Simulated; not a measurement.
# CaBr: a listed cell, distorted in several ways

How do energy, forces, pressure and gap of CaBr change under further strains and shifts, swapped elements, distortions that keep the symmetry, other functionals? Each case is one self-consistent run.

Computed with an electronic-structure code (DFT PBE, scalar-relativistic, plane waves, PAW, unless a step's input says otherwise).

## Step 1: Starting point

The structure is hexagonal, space group P6_3mc (No. 186). Conventional cell: a = 4.084 Å, b = 4.084 Å, c = 9.672 Å, α = 90.00°, β = 90.00°, γ = 120.00°. Ca (site symmetry 3m) has 4 Br at 2.96 to 3.01 Å as nearest neighbours. Br (site symmetry 3m) is surrounded by 4 Ca at 2.96 to 3.01 Å.

Coordinates:

```cif
data_structure
_symmetry_space_group_name_H-M 'P6_3mc'
_symmetry_Int_Tables_number 186
_cell_length_a 4.0841
_cell_length_b 4.0841
_cell_length_c 9.6721
_cell_angle_alpha 90.000
_cell_angle_beta 90.000
_cell_angle_gamma 120.000
_cell_volume 139.72
loop_
_atom_site_label
_atom_site_type_symbol
_atom_site_symmetry_multiplicity
_atom_site_Wyckoff_symbol
_atom_site_fract_x
_atom_site_fract_y
_atom_site_fract_z
_atom_site_occupancy
Ca1 Ca 2 b 0.33333 0.66667 0.34051 1
Br1 Br 2 b 0.33333 0.66667 0.03449 1
```

The structure comes from the Materials Project (structure only).

## Step 2: A distortion that keeps the symmetry

What differs from the listed cell: strain xx, yy, zz, yz, xz, xy = -0.5, -0.5, +2.5, +0.0, +0.0, +0.0 %; atoms moved by 0.06 Å root mean square, at most 0.06 Å.

The input, input.yaml:

```yaml
crystal:
  lattice:
    - [4.0631555134, 0.0, 0.0]
    - [-2.0315777567, 3.5187958941, 0.0]
    - [0.0, 0.0, 9.9125750524]
  atoms:
    - { symbol: Ca, position: [0.33333333, 0.66666667, 0.3343086069] }
    - { symbol: Ca, position: [0.66666667, 0.33333333, 0.8343086069] }
    - { symbol: Br, position: [0.33333333, 0.66666667, 0.0406913931] }
    - { symbol: Br, position: [0.66666667, 0.33333333, 0.5406913931] }
basis:
  ecutwfc: 420
kpoints:
  mp_grid: { grid: [12, 12, 6] }
hamiltonian:
  xc: pbe
scf:
  occupations: { method: gaussian, width: 0.1 }
output:
  forces: true
  stress: true
  eigenvalues: true
```

On the command line:

```console
dft run input.yaml --threads 1 --pin off --max-ram 1331MiB --backend cpu --events-out ev --progress --plain --runs-dir out
```

The program printed (excerpt; [...] marks lines left out):

```text
Warning: RAYON_NUM_THREADS=1 ignored (pool sized by the plan → 1); use --threads N
[...]
Pseudopotentials: kind: paw
Pseudopotential: Ca, paw, valence charge 10, recommended cutoff 420 eV (normal), Ca.paw
Pseudopotential: Br, paw, valence charge 7, recommended cutoff 420 eV (normal), Br.paw
Functional definition: PBE
[...]
Crystal: 4 atoms, lattice volume = 141.724 Å³
Basis set: ecut = 420 eV, 2793 PW (Γ), exchange–correlation on 60×60×144 points (8 copies of the dense FFT grid, shifted against one another)
Bands: 21, of which v1, the nominal top of the filled ones, is band 17 counted from 1 (16 counted from 0)
Symmetry: 12 space group operations
Space group: P63mc (ITA 186), of the structure as read, at distance tolerance 5.2e-5 Å
k-points: 76 of 864 (time reversal used)
[...]
SCF iter   1: F=—  HF=-9204.959819 eV  |F-HF|=—  |Δ(HF+E_count)|=         —  Δρ=2.75e-3  dr2=1.50e-2  ethr=1.77e-3  ⟨swp⟩=9.4  Hψ=10029  notcnv=0
[...]
SCF iter   7: F=-9204.958193 eV  HF=-9204.958193 eV  |F-HF|=2.89e-8  |Δ(HF+E_count)|=   4.60e-7  Δρ=4.45e-6  dr2=5.47e-8  ethr=2.94e-10  ⟨swp⟩=7.9  Hψ=8334  notcnv=0
[...]
SCF converged after 7 iterations
Free energy (F): -9204.958193 eV
[...]
E sigma→0 (E₀):  -9204.947855 eV
Entropy (-TS):   -0.020678 eV (-5.169 meV/atom)
Fermi energy:    5.625475 eV
[...]
--- Forces (eV/Å), atoms counted from 1 ---
  atom   1  Ca    -0.00000000     0.00000000     0.18419479
  atom   2  Ca     0.00000000    -0.00000000     0.18419479
  atom   3  Br     0.00000000    -0.00000000    -0.18432023
  atom   4  Br    -0.00000000     0.00000000    -0.18432023
[...]
--- Stress (GPa, compression-positive) ---
       -0.110710       0.000000      -0.000000
        0.000000      -0.110710       0.000000
       -0.000000       0.000000      -0.510260
  P = ⅓ Tr σ = -0.2439 GPa (-2.439 kbar)
--- Band table (eV; the first three rows and the last of 76) ---
  k-point 0: bands = ["-36.9196", "-36.9194", "-17.9046", "-17.9020", "-17.9020", "-17.9015", "-17.9015", "-17.8815", "-11.0149", "-10.9109", "-0.3825", "0.3509", "1.7911", "1.7911", "1.8716", "1.8716", "3.8067", "5.3313", "7.5273", "7.5273", "7.6443"]
[...]
```

Wall time 20 s (1 thread of an Arm CPU, shared host); peak memory 0.51 GiB.

## Step 3: A distortion that keeps the symmetry

What differs from the listed cell: strain xx, yy, zz, yz, xz, xy = +2.1, +2.1, -6.9, +0.0, +0.0, +0.0 %; atoms moved by 0.10 Å root mean square, at most 0.10 Å.

The input, input.yaml:

```yaml
crystal:
  lattice:
    - [4.1717938511, 0.0, 0.0]
    - [-2.0858969255, 3.6128794544, 0.0]
    - [0.0, 0.0, 9.009198484]
  atoms:
    - { symbol: Ca, position: [0.33333333, 0.66666667, 0.3301730114] }
    - { symbol: Ca, position: [0.66666667, 0.33333333, 0.8301730114] }
    - { symbol: Br, position: [0.33333333, 0.66666667, 0.0448269886] }
    - { symbol: Br, position: [0.66666667, 0.33333333, 0.5448269886] }
basis:
  ecutwfc: 420
kpoints:
  mp_grid: { grid: [12, 12, 6] }
hamiltonian:
  xc: pbe
scf:
  occupations: { method: gaussian, width: 0.1 }
output:
  forces: true
  stress: true
  eigenvalues: true
```

On the command line:

```console
dft run input.yaml --threads 1 --pin off --max-ram 1331MiB --backend cpu --events-out ev --progress --plain --runs-dir out
```

The program printed (excerpt; [...] marks lines left out):

```text
Warning: RAYON_NUM_THREADS=1 ignored (pool sized by the plan → 1); use --threads N
[...]
[... 4 set-up lines as earlier in the session ...]
[...]
Crystal: 4 atoms, lattice volume = 135.788 Å³
Basis set: ecut = 420 eV, 2629 PW (Γ), exchange–correlation on 60×60×128 points (8 copies of the dense FFT grid, shifted against one another)
Bands: 21, of which v1, the nominal top of the filled ones, is band 17 counted from 1 (16 counted from 0)
[... 1 set-up line as earlier in the session ...]
Space group: P63mc (ITA 186), of the structure as read, at distance tolerance 5.1e-5 Å
k-points: 76 of 864 (time reversal used)
[...]
SCF iter   1: F=—  HF=-9204.561434 eV  |F-HF|=—  |Δ(HF+E_count)|=         —  Δρ=3.08e-3  dr2=2.20e-2  ethr=1.77e-3  ⟨swp⟩=9.0  Hψ=9816  notcnv=0
[...]
SCF iter   7: F=-9204.557854 eV  HF=-9204.557854 eV  |F-HF|=4.39e-8  |Δ(HF+E_count)|=   6.16e-7  Δρ=5.73e-6  dr2=6.74e-8  ethr=2.94e-10  ⟨swp⟩=7.8  Hψ=8298  notcnv=0
[...]
SCF converged after 7 iterations
Free energy (F): -9204.557854 eV
[...]
E sigma→0 (E₀):  -9204.547132 eV
Entropy (-TS):   -0.021445 eV (-5.361 meV/atom)
Fermi energy:    6.212999 eV
[...]
--- Forces (eV/Å), atoms counted from 1 ---
  atom   1  Ca    -0.00000000    -0.00000000     1.26155938
  atom   2  Ca     0.00000000     0.00000000     1.26155938
  atom   3  Br     0.00000000    -0.00000000    -1.26160379
  atom   4  Br     0.00000000    -0.00000000    -1.26160379
[...]
--- Stress (GPa, compression-positive) ---
       -0.145438      -0.000000       0.000000
       -0.000000      -0.145438       0.000000
        0.000000       0.000000       9.318012
  P = ⅓ Tr σ = 3.0090 GPa (30.090 kbar)
--- Band table (eV; the first three rows and the last of 76) ---
[... band rows left out ...]
[...]
```

Wall time 19 s (1 thread of an Arm CPU, shared host); peak memory 0.5 GiB.

## Step 4: Substitution of an element, cell strained: Br → I, first probe

Against the listed cell: I takes all sites of Br, and lengths are scaled by 1.039 as a first guess of the size; strain xx, yy, zz, yz, xz, xy = -3.1, -3.1, -1.6, +0.0, +0.0, +0.0 %; atoms moved by 0.10 Å root mean square, at most 0.10 Å.

The input, input.yaml:

```yaml
crystal:
  lattice:
    - [4.1080071304, 0.0, 0.0]
    - [-2.0540035651, 3.5576385338, 0.0]
    - [0.0, 0.0, 9.8792988871]
  atoms:
    - { symbol: Ca, position: [0.33333333, 0.66666667, 0.3508509886] }
    - { symbol: Ca, position: [0.66666667, 0.33333333, 0.8508509886] }
    - { symbol: I, position: [0.33333333, 0.66666667, 0.0241490114] }
    - { symbol: I, position: [0.66666667, 0.33333333, 0.5241490114] }
basis:
  ecutwfc: 420
kpoints:
  mp_grid: { grid: [6, 6, 2] }
hamiltonian:
  xc: pbe
scf:
  occupations: { method: gaussian, width: 0.1 }
output:
  forces: true
  stress: true
  eigenvalues: true
```

On the command line:

```console
dft run input.yaml --threads 1 --pin off --max-ram 1331MiB --backend cpu --events-out ev --progress --plain --runs-dir out
```

The program printed (excerpt; [...] marks lines left out):

```text
Warning: RAYON_NUM_THREADS=1 ignored (pool sized by the plan → 1); use --threads N
[...]
[... 2 set-up lines as earlier in the session ...]
Pseudopotential: I, paw, valence charge 17, recommended cutoff 420 eV (normal), I.paw
[... 1 set-up line as earlier in the session ...]
[...]
Crystal: 4 atoms, lattice volume = 144.384 Å³
Basis set: ecut = 420 eV, 2805 PW (Γ), exchange–correlation on 60×60×144 points (8 copies of the dense FFT grid, shifted against one another)
Bands: 33, of which v1, the nominal top of the filled ones, is band 27 counted from 1 (26 counted from 0)
[... 2 set-up lines as earlier in the session ...]
k-points: 14 of 72
[...]
SCF iter   1: F=—  HF=-18662.451869 eV  |F-HF|=—  |Δ(HF+E_count)|=         —  Δρ=2.58e-3  dr2=2.57e-2  ethr=1.77e-3  ⟨swp⟩=11.4  Hψ=2716  notcnv=0
[...]
SCF iter   8: F=-18662.447344 eV  HF=-18662.447344 eV  |F-HF|=6.21e-9  |Δ(HF+E_count)|=   1.94e-8  Δρ=3.55e-6  dr2=3.51e-8  ethr=1.85e-10  ⟨swp⟩=11.9  Hψ=2216  notcnv=0
[...]
SCF converged after 8 iterations
Free energy (F): -18662.447344 eV
[...]
E sigma→0 (E₀):  -18662.422191 eV
Entropy (-TS):   -0.050306 eV (-12.577 meV/atom)
Fermi energy:    8.063309 eV
[...]
--- Forces (eV/Å), atoms counted from 1 ---
  atom   1  Ca    -0.00000000    -0.00000000    -1.38631007
  atom   2  Ca     0.00000000     0.00000000    -1.38631007
  atom   3  I     -0.00000000     0.00000000     1.38624732
  atom   4  I     -0.00000000     0.00000000     1.38624732
[...]
--- Stress (GPa, compression-positive) ---
        5.151467      -0.000000      -0.000000
       -0.000000       5.151467       0.000000
       -0.000000       0.000000       6.798493
  P = ⅓ Tr σ = 5.7005 GPa (57.005 kbar)
--- Band table (eV; the first three rows and the last of 14) ---
[...]
```

It took 6 s on 1 thread of an Arm CPU, shared host; peak memory 0.41 GiB.

## Step 5: Substitution of an element, cell strained: Br → I

Changes to input.yaml since step 4:

```diff
@@ -13,3 +13,3 @@
 kpoints:
-  mp_grid: { grid: [6, 6, 2] }
+  mp_grid: { grid: [12, 12, 4] }
 hamiltonian:
```

On the command line:

```console
dft run input.yaml --threads 1 --pin off --max-ram 1331MiB --backend cpu --events-out ev --progress --plain --runs-dir out
```

The program printed (excerpt; [...] marks lines left out):

```text
Warning: RAYON_NUM_THREADS=1 ignored (pool sized by the plan → 1); use --threads N
[...]
[... 4 set-up lines as earlier in the session ...]
[...]
Crystal: 4 atoms, lattice volume = 144.384 Å³
Basis set: ecut = 420 eV, 2805 PW (Γ), exchange–correlation on 60×60×144 points (8 copies of the dense FFT grid, shifted against one another)
Bands: 33, of which v1, the nominal top of the filled ones, is band 27 counted from 1 (26 counted from 0)
[... 2 set-up lines as earlier in the session ...]
k-points: 57 of 576 (time reversal used)
[...]
SCF iter   1: F=—  HF=-18662.472775 eV  |F-HF|=—  |Δ(HF+E_count)|=         —  Δρ=2.34e-3  dr2=2.21e-2  ethr=1.77e-3  ⟨swp⟩=11.2  Hψ=11166  notcnv=0
[...]
SCF iter   8: F=-18662.469555 eV  HF=-18662.469555 eV  |F-HF|=3.63e-9  |Δ(HF+E_count)|=   1.62e-8  Δρ=3.24e-6  dr2=2.68e-8  ethr=1.85e-10  ⟨swp⟩=12.2  Hψ=9081  notcnv=0
[...]
SCF converged after 8 iterations
Free energy (F): -18662.469555 eV
[...]
E sigma→0 (E₀):  -18662.450358 eV
Entropy (-TS):   -0.038395 eV (-9.599 meV/atom)
Fermi energy:    8.081878 eV
[...]
--- Forces (eV/Å), atoms counted from 1 ---
  atom   1  Ca    -0.00000000    -0.00000000    -1.34009271
  atom   2  Ca     0.00000000     0.00000000    -1.34009271
  atom   3  I     -0.00000000     0.00000000     1.34003176
  atom   4  I     -0.00000000     0.00000000     1.34003176
[...]
--- Stress (GPa, compression-positive) ---
        5.161032      -0.000000      -0.000000
       -0.000000       5.161032       0.000000
       -0.000000       0.000000       6.488730
  P = ⅓ Tr σ = 5.6036 GPa (56.036 kbar)
--- Band table (eV; the first three rows and the last of 57) ---
[...]
```

It took 25 s on 1 thread of an Arm CPU, shared host; peak memory 0.53 GiB.

(Continued in part 2 of 2.)
